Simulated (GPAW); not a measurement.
## SnSe in GPAW: the effect of target pressure

SnSe:

```
CELL_PARAMETERS angstrom
0.00000 3.01000 3.01000
3.01000 0.00000 3.01000
3.01000 3.01000 0.00000
ATOMIC_POSITIONS crystal
Sn 0.00000 0.00000 0.00000
Se 0.50000 0.50000 0.50000
```

Measurements of this composition are mostly on another form, of space group No. 62.

Alike in all runs:

```yaml
Program: GPAW 26.7.0
Task: relaxation of cell and atoms
Functional: PBEsol
Potentials_or_basis: PAW data sets generated in the run's folder for this functional
Cutoff: 600 eV
Basis: pw
k_mesh: 8 × 8 × 8
Occupations: fermi-dirac, width 0.05 eV
Spin: no spin polarisation
```

Each run relaxes the cell or the atoms first.

| target pressure | target pressure | relaxed volume (Å³/atom) | gap on the mesh (eV) |
| --- | --- | --- | --- |
| 0 GPa | - | 26.15 | 0.76 |
| 2 GPa | 2 GPa | 25.35 | 0.74 |
| 5 GPa | 5 GPa | 24.32 | 0.67 |
| 10 GPa | 10 GPa | ? | ? |
| 20 GPa | 20 GPa | 21.03 | 0.44 |
| 30 GPa | 30 GPa | 19.64 | 0.21 |

Q: What does the run with target pressure 10 GPa give?

A: Relaxed volume 22.94 Å³/atom; gap on the mesh 0.58 eV.

Worked out: In Murnaghan's law V^(-B') rises as a straight line in P. The other rows fit best with B' = 3.5, V0 = 26.15 Å³/atom and B0 = 61 GPa, which gives 22.97 Å³/atom at 10 GPa, against the run's 22.94. A parabola through the other rows of the gap on the mesh, of slope -0.0163 eV per GPa there, gives 0.61 eV, against the run's 0.58.

Caveats: the real-space grid changes only in steps as the cell moves; spin-orbit coupling is left out, which moves the levels of the heavy elements; the volume moved by over 15 % at a fixed basis, so the end points are rough (some runs).

A k mesh can miss the band edges.

Runs at the PBE level aren't shown here.

Timing: 6 timed runs behind this (PBEsol cell relaxation; inputs of 2 atoms) took 62 to 94 s of wall time each (median 87 s), on one thread of Intel Xeon Platinum 8259CL (Skylake/Cascade Lake). The hosts were shared, so the times are rough.
